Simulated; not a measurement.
# GeNH2 (quartet): PBE, r2SCAN over a scan of the distance Ge1–N2, cc-pVDZ

Aim: run GeNH2 (quartet) with these functionals over a scan of the distance Ge1–N2, and hold them against the top wave-function level at the same points.

Method: cc-pVDZ, all electrons in the functionals; program: unnamed code, Gaussian basis.

The runs, in order: PBE, r2SCAN, at 1.883 Å; 2.061 Å; 2.315 Å; 2.535 Å; 2.761 Å; 3.274 Å; 3.623 Å; 4.380 Å; 4.998 Å; 6.276 Å; 7.760 Å.

31 further runs of the same task are left out: 6 for a known fault of the program, 18 that didn't finish, 7 set aside as unsound or not needed.

## 1. The geometry

The geometry derives from a PBE0/def2-TZVP stationary point (not a proven minimum). One bond is set to the value named and the two fragments are kept rigid. No spin-orbit coupling is included. The filled d shell of Ge may be among the frozen orbitals whatever the setting's name suggests; the logs give the count.

4 atoms, charge 0, spin multiplicity 4.

Atoms are counted from 1 here; the program's logs count them from 0.

Bond lengths: Ge1–N2 2.315 Å, N2–H3 1.021 Å, N2–H4 1.021 Å. Angles: Ge1–N2–H3 125.6°, Ge1–N2–H4 125.6°, H3–N2–H4 108.9°.

No dispersion term is added.

The geometry shown and the zero of energy belong to the point 2.315 Å. The yardstick, UCCSDT(Q), and other wave-function levels (R restricted, U unrestricted, valence and pair active spaces) come from earlier runs.

## 2. PBE, 1.883 Å

Input file in.yaml:

```yaml
crystal:
  periodic: [false, false, false]
  atoms:
    - {symbol: Ge, position_ang: [0.000000, 0.000000, 0.353788]}
    - {symbol: N, position_ang: [0.000000, 0.000000, -1.529212]}
    - {symbol: H, position_ang: [0.000000, 0.830871, -2.123128]}
    - {symbol: H, position_ang: [0.000000, -0.830871, -2.123128]}
basis:
  gaussian: {orbitals: cc-pVDZ}
magnetization: {spin_polarized: true, initial_magnetization: 3}
hamiltonian: {xc: {name: PBE}}
output: {orbitals: {seedname: orbitals}}
```

On the command line:

```
$ dft run in.yaml --threads 1 --pin off --events-out ev --progress --plain --max-ram 2393MiB
```

Log:

```text
Functional definition: PBE
  name "PBE"
  cite "Perdew, Burke & Ernzerhof, Phys. Rev. Lett. 77, 3865 (1996) doi:10.1103/PhysRevLett.77.3865"
  parent pbe
  parameter kappa = 0.804
  parameter beta = 0.06672455060314922
  exchange = pbe_x(kappa = kappa, mu = beta*pi^2/3)
  correlation = pbe_c(beta = beta)
551 factors; integrals over basis functions are off by at most 1.4e-3 eV
mean field evaluation 1: about -58017.7730 eV, gradient 4.1e1 eV
mean field evaluation 2: about -57972.8756 eV, gradient 8.4e1 eV
mean field evaluation 4: about -58021.6046 eV, gradient 2.1e1 eV
mean field evaluation 8: about -58022.1932 eV, gradient 2.0e1 eV
mean field evaluation 16: about -58025.0797 eV, gradient 1.1e-3 eV
mean field evaluation 32: about -58024.8674 eV, gradient 1.3e0 eV
mean field evaluation 64: about -58021.1089 eV, gradient 3.0e-2 eV
mean field evaluation 96: about -58023.7319 eV, gradient 2.8e0 eV
mean field -58025.07966291 eV, -2132.3823468002 hartree, gradient 7.0e-6 eV, S^2 3.752646; 16 other end points of the search recorded, 0 dependent functions left out
reference -58025.07969122 eV, -2132.3823478407 hartree; 22, 19 occupied and 29, 32 virtual orbitals, 551 factors
Total energy: -58025.07969122 eV, -2132.3823478407 hartree
```

Run time: 11 s. Hardware: 1 thread of Arm Neoverse V1, shared host.

From the report: ⟨S²⟩ of the determinant 3.753 (pure quartet: 3.75).

## 3. PBE, 2.061 Å

Input file in.yaml:

```yaml
crystal:
  periodic: [false, false, false]
  atoms:
    - {symbol: Ge, position_ang: [0.000000, 0.000000, 0.385955]}
    - {symbol: N, position_ang: [0.000000, 0.000000, -1.675045]}
    - {symbol: H, position_ang: [0.000000, 0.830871, -2.268961]}
    - {symbol: H, position_ang: [0.000000, -0.830871, -2.268961]}
basis:
  gaussian: {orbitals: cc-pVDZ}
magnetization: {spin_polarized: true, initial_magnetization: 3}
hamiltonian: {xc: {name: PBE}}
output: {orbitals: {seedname: orbitals}}
```

Same command.

Log, shortened:

```text
Functional definition: PBE
  name "PBE"
  cite "Perdew, Burke & Ernzerhof, Phys. Rev. Lett. 77, 3865 (1996) doi:10.1103/PhysRevLett.77.3865"
  parent pbe
[...]
553 factors; integrals over basis functions are off by at most 1.1e-3 eV
[...]
mean field -58025.46939661 eV, -2132.3966692497 hartree, gradient 1.1e-6 eV, S^2 3.756210; 13 other end points of the search recorded, 0 dependent functions left out
reference -58025.46942450 eV, -2132.3966702746 hartree; 22, 19 occupied and 29, 32 virtual orbitals, 553 factors
Total energy: -58025.46942450 eV, -2132.3966702746 hartree
```

Wall time 8.5 s (1 thread of Arm Neoverse V1, shared host).

From the report: ⟨S²⟩ of the determinant 3.756 (pure quartet: 3.75).

## 4. PBE, 2.315 Å

Input file in.yaml:

```yaml
crystal:
  periodic: [false, false, false]
  atoms:
    - {symbol: Ge, position_ang: [0.000000, 0.000000, 0.431903]}
    - {symbol: N, position_ang: [0.000000, 0.000000, -1.883353]}
    - {symbol: H, position_ang: [0.000000, 0.830871, -2.477269]}
    - {symbol: H, position_ang: [0.000000, -0.830871, -2.477269]}
basis:
  gaussian: {orbitals: cc-pVDZ}
magnetization: {spin_polarized: true, initial_magnetization: 3}
hamiltonian: {xc: {name: PBE}}
output: {orbitals: {seedname: orbitals}}
```

Same command.

Log:

```text
Functional definition: PBE
  name "PBE"
  cite "Perdew, Burke & Ernzerhof, Phys. Rev. Lett. 77, 3865 (1996) doi:10.1103/PhysRevLett.77.3865"
  parent pbe
  parameter kappa = 0.804
  parameter beta = 0.06672455060314922
  exchange = pbe_x(kappa = kappa, mu = beta*pi^2/3)
  correlation = pbe_c(beta = beta)
553 factors; integrals over basis functions are off by at most 1.2e-3 eV
mean field evaluation 1: about -58023.5972 eV, gradient 2.2e1 eV
mean field evaluation 2: about -58020.2080 eV, gradient 3.4e1 eV
mean field evaluation 4: about -58025.6856 eV, gradient 1.0e0 eV
mean field evaluation 8: about -58025.6932 eV, gradient 7.1e-3 eV
mean field evaluation 16: about -58023.7818 eV, gradient 4.4e0 eV
mean field evaluation 32: about -58022.5005 eV, gradient 5.4e-5 eV
mean field -58025.69318572 eV, -2132.4048933476 hartree, gradient 5.5e-5 eV, S^2 3.755469; 7 other end points of the search recorded, 0 dependent functions left out
reference -58025.69321465 eV, -2132.4048944110 hartree; 22, 19 occupied and 29, 32 virtual orbitals, 553 factors
Total energy: -58025.69321465 eV, -2132.4048944110 hartree
```

Wall time 4.7 s (1 thread of Arm Neoverse V1, shared host).

From the report: ⟨S²⟩ of the determinant 3.755 (pure quartet: 3.75).

## 5. PBE, 2.535 Å

Input file in.yaml:

```yaml
crystal:
  periodic: [false, false, false]
  atoms:
    - {symbol: Ge, position_ang: [0.000000, 0.000000, 0.471614]}
    - {symbol: N, position_ang: [0.000000, 0.000000, -2.063386]}
    - {symbol: H, position_ang: [0.000000, 0.830871, -2.657302]}
    - {symbol: H, position_ang: [0.000000, -0.830871, -2.657302]}
basis:
  gaussian: {orbitals: cc-pVDZ}
magnetization: {spin_polarized: true, initial_magnetization: 3}
hamiltonian: {xc: {name: PBE}}
output: {orbitals: {seedname: orbitals}}
```

Launched as before.

Log:

```text
Functional definition: PBE
  name "PBE"
  cite "Perdew, Burke & Ernzerhof, Phys. Rev. Lett. 77, 3865 (1996) doi:10.1103/PhysRevLett.77.3865"
  parent pbe
  parameter kappa = 0.804
  parameter beta = 0.06672455060314922
  exchange = pbe_x(kappa = kappa, mu = beta*pi^2/3)
  correlation = pbe_c(beta = beta)
553 factors; integrals over basis functions are off by at most 1.2e-3 eV
mean field evaluation 1: about -58023.3596 eV, gradient 2.3e1 eV
mean field evaluation 2: about -58018.5226 eV, gradient 3.8e1 eV
mean field evaluation 4: about -58025.6326 eV, gradient 1.2e0 eV
mean field evaluation 8: about -58025.6434 eV, gradient 6.0e-3 eV
mean field evaluation 16: about -58024.3645 eV, gradient 3.5e0 eV
mean field -58025.64335222 eV, -2132.4030620005 hartree, gradient 6.5e-5 eV, S^2 3.754996; 0 other end points of the search recorded, 0 dependent functions left out
reference -58025.64338190 eV, -2132.4030630911 hartree; 22, 19 occupied and 29, 32 virtual orbitals, 553 factors
Total energy: -58025.64338190 eV, -2132.4030630911 hartree
```

Run time: 1.5 s. Hardware: 1 thread of Arm Neoverse V1, shared host.

From the report: ⟨S²⟩ of the determinant 3.755 (pure quartet: 3.75).

From 2.315 Å: +0.050 eV.

## 6. PBE, 2.761 Å

Input file in.yaml:

```yaml
crystal:
  periodic: [false, false, false]
  atoms:
    - {symbol: Ge, position_ang: [0.000000, 0.000000, 0.512455]}
    - {symbol: N, position_ang: [0.000000, 0.000000, -2.248545]}
    - {symbol: H, position_ang: [0.000000, 0.830871, -2.842461]}
    - {symbol: H, position_ang: [0.000000, -0.830871, -2.842461]}
basis:
  gaussian: {orbitals: cc-pVDZ}
magnetization: {spin_polarized: true, initial_magnetization: 3}
hamiltonian: {xc: {name: PBE}}
output: {orbitals: {seedname: orbitals}}
```

Same command.

Log:

```text
Functional definition: PBE
  name "PBE"
  cite "Perdew, Burke & Ernzerhof, Phys. Rev. Lett. 77, 3865 (1996) doi:10.1103/PhysRevLett.77.3865"
  parent pbe
  parameter kappa = 0.804
  parameter beta = 0.06672455060314922
  exchange = pbe_x(kappa = kappa, mu = beta*pi^2/3)
  correlation = pbe_c(beta = beta)
553 factors; integrals over basis functions are off by at most 1.2e-3 eV
mean field evaluation 1: about -58023.0535 eV, gradient 2.4e1 eV
mean field evaluation 2: about -58016.4500 eV, gradient 4.2e1 eV
mean field evaluation 4: about -58025.5016 eV, gradient 1.4e0 eV
mean field evaluation 8: about -58025.5171 eV, gradient 6.5e-3 eV
mean field evaluation 16: about -58025.5171 eV, gradient 2.9e-5 eV
mean field evaluation 32: about -58025.1231 eV, gradient 1.1e0 eV
mean field -58025.51708864 eV, -2132.3984218995 hartree, gradient 2.9e-5 eV, S^2 3.754715; 8 other end points of the search recorded, 0 dependent functions left out
reference -58025.51711894 eV, -2132.3984230130 hartree; 22, 19 occupied and 29, 32 virtual orbitals, 553 factors
Total energy: -58025.51711894 eV, -2132.3984230130 hartree
```

Run time: 4.4 s. Hardware: 1 thread of Arm Neoverse V1, shared host.

From the report: ⟨S²⟩ of the determinant 3.755 (pure quartet: 3.75).

From 2.315 Å: +0.176 eV.

## 7. PBE, 3.274 Å

Input file in.yaml:

```yaml
crystal:
  periodic: [false, false, false]
  atoms:
    - {symbol: Ge, position_ang: [0.000000, 0.000000, 2.752458]}
    - {symbol: N, position_ang: [0.000000, 0.000000, -0.521542]}
    - {symbol: H, position_ang: [0.000000, 0.830871, -1.115458]}
    - {symbol: H, position_ang: [0.000000, -0.830871, -1.115458]}
basis:
  gaussian: {orbitals: cc-pVDZ}
magnetization: {spin_polarized: true, initial_magnetization: 3}
hamiltonian: {xc: {name: PBE}}
output: {orbitals: {seedname: orbitals}}
```

Same command.

Log:

```text
Functional definition: PBE
  name "PBE"
  cite "Perdew, Burke & Ernzerhof, Phys. Rev. Lett. 77, 3865 (1996) doi:10.1103/PhysRevLett.77.3865"
  parent pbe
  parameter kappa = 0.804
  parameter beta = 0.06672455060314922
  exchange = pbe_x(kappa = kappa, mu = beta*pi^2/3)
  correlation = pbe_c(beta = beta)
553 factors; integrals over basis functions are off by at most 1.3e-3 eV
mean field evaluation 1: about -58022.5179 eV, gradient 2.5e1 eV
mean field evaluation 2: about -58010.3917 eV, gradient 5.1e1 eV
mean field evaluation 4: about -58025.2067 eV, gradient 1.8e0 eV
mean field evaluation 8: about -58025.2300 eV, gradient 8.9e-3 eV
mean field evaluation 16: about -58025.2300 eV, gradient 1.8e-5 eV
mean field evaluation 32: about -58024.8863 eV, gradient 3.3e-1 eV
mean field -58025.22995413 eV, -2132.3878699006 hartree, gradient 1.0e-5 eV, S^2 3.754491; 9 other end points of the search recorded, 0 dependent functions left out
reference -58025.22998562 eV, -2132.3878710579 hartree; 22, 19 occupied and 29, 32 virtual orbitals, 553 factors
Total energy: -58025.22998562 eV, -2132.3878710579 hartree
```

Run time: 5 s. Hardware: 1 thread of Arm Neoverse V1, shared host.

From the report: ⟨S²⟩ of the determinant 3.754 (pure quartet: 3.75).

From 2.315 Å: +0.463 eV.

## 8. PBE, 3.623 Å

Input file in.yaml:

```yaml
crystal:
  periodic: [false, false, false]
  atoms:
    - {symbol: Ge, position_ang: [0.000000, 0.000000, 3.014208]}
    - {symbol: N, position_ang: [0.000000, 0.000000, -0.608792]}
    - {symbol: H, position_ang: [0.000000, 0.830871, -1.202708]}
    - {symbol: H, position_ang: [0.000000, -0.830871, -1.202708]}
basis:
  gaussian: {orbitals: cc-pVDZ}
magnetization: {spin_polarized: true, initial_magnetization: 3}
hamiltonian: {xc: {name: PBE}}
output: {orbitals: {seedname: orbitals}}
```

Same command.

Log:

```text
Functional definition: PBE
  name "PBE"
  cite "Perdew, Burke & Ernzerhof, Phys. Rev. Lett. 77, 3865 (1996) doi:10.1103/PhysRevLett.77.3865"
  parent pbe
  parameter kappa = 0.804
  parameter beta = 0.06672455060314922
  exchange = pbe_x(kappa = kappa, mu = beta*pi^2/3)
  correlation = pbe_c(beta = beta)
554 factors; integrals over basis functions are off by at most 1.3e-3 eV
mean field evaluation 1: about -58022.3106 eV, gradient 2.5e1 eV
mean field evaluation 2: about -58003.6247 eV, gradient 5.8e1 eV
mean field evaluation 4: about -58025.0632 eV, gradient 2.0e0 eV
mean field evaluation 8: about -58025.0939 eV, gradient 1.2e-2 eV
mean field evaluation 16: about -58025.0939 eV, gradient 1.8e-5 eV
mean field evaluation 32: about -58024.8581 eV, gradient 2.7e-5 eV
mean field -58025.09390285 eV, -2132.3828701085 hartree, gradient 2.2e-6 eV, S^2 3.754411; 8 other end points of the search recorded, 0 dependent functions left out
reference -58025.09393567 eV, -2132.3828713146 hartree; 22, 19 occupied and 29, 32 virtual orbitals, 554 factors
Total energy: -58025.09393567 eV, -2132.3828713146 hartree
```

Wall time 4.9 s (1 thread of Arm Neoverse V1, shared host).

From the report: ⟨S²⟩ of the determinant 3.754 (pure quartet: 3.75).

From 2.315 Å: +0.599 eV.

## 9. PBE, 4.380 Å

Input file in.yaml:

```yaml
crystal:
  periodic: [false, false, false]
  atoms:
    - {symbol: Ge, position_ang: [0.000000, 0.000000, 3.581958]}
    - {symbol: N, position_ang: [0.000000, 0.000000, -0.798042]}
    - {symbol: H, position_ang: [0.000000, 0.830871, -1.391958]}
    - {symbol: H, position_ang: [0.000000, -0.830871, -1.391958]}
basis:
  gaussian: {orbitals: cc-pVDZ}
magnetization: {spin_polarized: true, initial_magnetization: 3}
hamiltonian: {xc: {name: PBE}}
output: {orbitals: {seedname: orbitals}}
```

The command is unchanged.

Log:

```text
Functional definition: PBE
  name "PBE"
  cite "Perdew, Burke & Ernzerhof, Phys. Rev. Lett. 77, 3865 (1996) doi:10.1103/PhysRevLett.77.3865"
  parent pbe
  parameter kappa = 0.804
  parameter beta = 0.06672455060314922
  exchange = pbe_x(kappa = kappa, mu = beta*pi^2/3)
  correlation = pbe_c(beta = beta)
553 factors; integrals over basis functions are off by at most 1.3e-3 eV
mean field evaluation 1: about -58021.9900 eV, gradient 2.6e1 eV
mean field evaluation 2: about -57971.0212 eV, gradient 6.2e1 eV
mean field evaluation 4: about -57985.8185 eV, gradient 4.8e1 eV
mean field evaluation 8: about -58024.8646 eV, gradient 2.4e-1 eV
mean field evaluation 16: about -58024.9310 eV, gradient 6.0e-5 eV
mean field evaluation 32: about -58024.8454 eV, gradient 2.4e-6 eV
mean field evaluation 64: about -58024.8426 eV, gradient 2.2e-1 eV
mean field -58024.93098418 eV, -2132.3768829579 hartree, gradient 1.9e-6 eV, S^2 3.754275; 9 other end points of the search recorded, 0 dependent functions left out
reference -58024.93102184 eV, -2132.3768843419 hartree; 22, 19 occupied and 29, 32 virtual orbitals, 553 factors
Total energy: -58024.93102184 eV, -2132.3768843419 hartree
```

It took 9 s on 1 thread of Arm Neoverse V1, shared host.

From the report: ⟨S²⟩ of the determinant 3.754 (pure quartet: 3.75).

From 2.315 Å: +0.762 eV.

## 10. PBE, 4.998 Å

Input file in.yaml:

```yaml
crystal:
  periodic: [false, false, false]
  atoms:
    - {symbol: Ge, position_ang: [0.000000, 0.000000, 4.045458]}
    - {symbol: N, position_ang: [0.000000, 0.000000, -0.952542]}
    - {symbol: H, position_ang: [0.000000, 0.830871, -1.546458]}
    - {symbol: H, position_ang: [0.000000, -0.830871, -1.546458]}
basis:
  gaussian: {orbitals: cc-pVDZ}
magnetization: {spin_polarized: true, initial_magnetization: 3}
hamiltonian: {xc: {name: PBE}}
output: {orbitals: {seedname: orbitals}}
```

The command is unchanged.

Log:

```text
Functional definition: PBE
  name "PBE"
  cite "Perdew, Burke & Ernzerhof, Phys. Rev. Lett. 77, 3865 (1996) doi:10.1103/PhysRevLett.77.3865"
  parent pbe
  parameter kappa = 0.804
  parameter beta = 0.06672455060314922
  exchange = pbe_x(kappa = kappa, mu = beta*pi^2/3)
  correlation = pbe_c(beta = beta)
553 factors; integrals over basis functions are off by at most 1.3e-3 eV
mean field evaluation 1: about -58021.9847 eV, gradient 2.6e1 eV
mean field evaluation 2: about -57969.5988 eV, gradient 6.2e1 eV
mean field evaluation 4: about -57979.6262 eV, gradient 4.6e1 eV
mean field evaluation 8: about -58024.8337 eV, gradient 2.5e-5 eV
mean field evaluation 16: about -58024.8554 eV, gradient 2.6e-1 eV
mean field evaluation 32: about -58024.8353 eV, gradient 4.0e-2 eV
mean field evaluation 64: about -58024.8331 eV, gradient 8.7e-3 eV
mean field -58024.87681920 eV, -2132.3748924315 hartree, gradient 7.5e-6 eV, S^2 3.754245; 9 other end points of the search recorded, 0 dependent functions left out
reference -58024.87685730 eV, -2132.3748938317 hartree; 22, 19 occupied and 29, 32 virtual orbitals, 553 factors
Total energy: -58024.87685730 eV, -2132.3748938317 hartree
```

Run time: 9 s. Hardware: 1 thread of Arm Neoverse V1, shared host.

From the report: ⟨S²⟩ of the determinant 3.754 (pure quartet: 3.75).

From 2.315 Å: +0.816 eV.

## 11. PBE, 6.276 Å

Input file in.yaml:

```yaml
crystal:
  periodic: [false, false, false]
  atoms:
    - {symbol: Ge, position_ang: [0.000000, 0.000000, 5.003958]}
    - {symbol: N, position_ang: [0.000000, 0.000000, -1.272042]}
    - {symbol: H, position_ang: [0.000000, 0.830871, -1.865958]}
    - {symbol: H, position_ang: [0.000000, -0.830871, -1.865958]}
basis:
  gaussian: {orbitals: cc-pVDZ}
magnetization: {spin_polarized: true, initial_magnetization: 3}
hamiltonian: {xc: {name: PBE}}
output: {orbitals: {seedname: orbitals}}
```

The command is unchanged.

Log:

```text
Functional definition: PBE
  name "PBE"
  cite "Perdew, Burke & Ernzerhof, Phys. Rev. Lett. 77, 3865 (1996) doi:10.1103/PhysRevLett.77.3865"
  parent pbe
  parameter kappa = 0.804
  parameter beta = 0.06672455060314922
  exchange = pbe_x(kappa = kappa, mu = beta*pi^2/3)
  correlation = pbe_c(beta = beta)
553 factors; integrals over basis functions are off by at most 1.3e-3 eV
mean field evaluation 1: about -58021.9859 eV, gradient 2.6e1 eV
mean field evaluation 2: about -57967.3703 eV, gradient 6.2e1 eV
mean field evaluation 4: about -57977.4825 eV, gradient 4.6e1 eV
mean field evaluation 8: about -58024.8323 eV, gradient 2.3e-5 eV
mean field evaluation 16: about -58024.8351 eV, gradient 9.4e-2 eV
mean field evaluation 32: about -58024.8485 eV, gradient 1.6e-5 eV
mean field evaluation 64: about -58024.7594 eV, gradient 2.5e0 eV
mean field -58024.84850875 eV, -2132.3738520416 hartree, gradient 6.1e-6 eV, S^2 3.754244; 8 other end points of the search recorded, 0 dependent functions left out
reference -58024.84855094 eV, -2132.3738535922 hartree; 22, 19 occupied and 29, 32 virtual orbitals, 553 factors
Total energy: -58024.84855094 eV, -2132.3738535922 hartree
```

It took 7.5 s on 1 thread of Arm Neoverse V1, shared host.

From the report: ⟨S²⟩ of the determinant 3.754 (pure quartet: 3.75).

From 2.315 Å: +0.845 eV.

## 12. PBE, 7.760 Å

Input file in.yaml:

```yaml
crystal:
  periodic: [false, false, false]
  atoms:
    - {symbol: Ge, position_ang: [0.000000, 0.000000, 6.116958]}
    - {symbol: N, position_ang: [0.000000, 0.000000, -1.643042]}
    - {symbol: H, position_ang: [0.000000, 0.830871, -2.236958]}
    - {symbol: H, position_ang: [0.000000, -0.830871, -2.236958]}
basis:
  gaussian: {orbitals: cc-pVDZ}
magnetization: {spin_polarized: true, initial_magnetization: 3}
hamiltonian: {xc: {name: PBE}}
output: {orbitals: {seedname: orbitals}}
```

The command is unchanged.

Log:

```text
Functional definition: PBE
  name "PBE"
  cite "Perdew, Burke & Ernzerhof, Phys. Rev. Lett. 77, 3865 (1996) doi:10.1103/PhysRevLett.77.3865"
  parent pbe
  parameter kappa = 0.804
  parameter beta = 0.06672455060314922
  exchange = pbe_x(kappa = kappa, mu = beta*pi^2/3)
  correlation = pbe_c(beta = beta)
553 factors; integrals over basis functions are off by at most 1.3e-3 eV
mean field evaluation 1: about -58021.9903 eV, gradient 2.6e1 eV
mean field evaluation 2: about -57965.6475 eV, gradient 6.2e1 eV
mean field evaluation 4: about -57934.5169 eV, gradient 5.7e1 eV
mean field evaluation 8: about -58024.8349 eV, gradient 2.3e-5 eV
mean field evaluation 16: about -58024.8357 eV, gradient 2.3e-2 eV
mean field evaluation 32: about -58024.8418 eV, gradient 5.3e-6 eV
mean field evaluation 64: about -58024.8356 eV, gradient 2.4e-2 eV
mean field -58024.84178049 eV, -2132.3736047828 hartree, gradient 4.8e-6 eV, S^2 3.754246; 9 other end points of the search recorded, 0 dependent functions left out
reference -58024.84182364 eV, -2132.3736063685 hartree; 22, 19 occupied and 29, 32 virtual orbitals, 553 factors
Total energy: -58024.84182364 eV, -2132.3736063685 hartree
```

Run time: 9 s. Hardware: 1 thread of Arm Neoverse V1, shared host.

From the report: ⟨S²⟩ of the determinant 3.754 (pure quartet: 3.75).

From 2.315 Å: +0.851 eV.

[end of part 1 of 2]
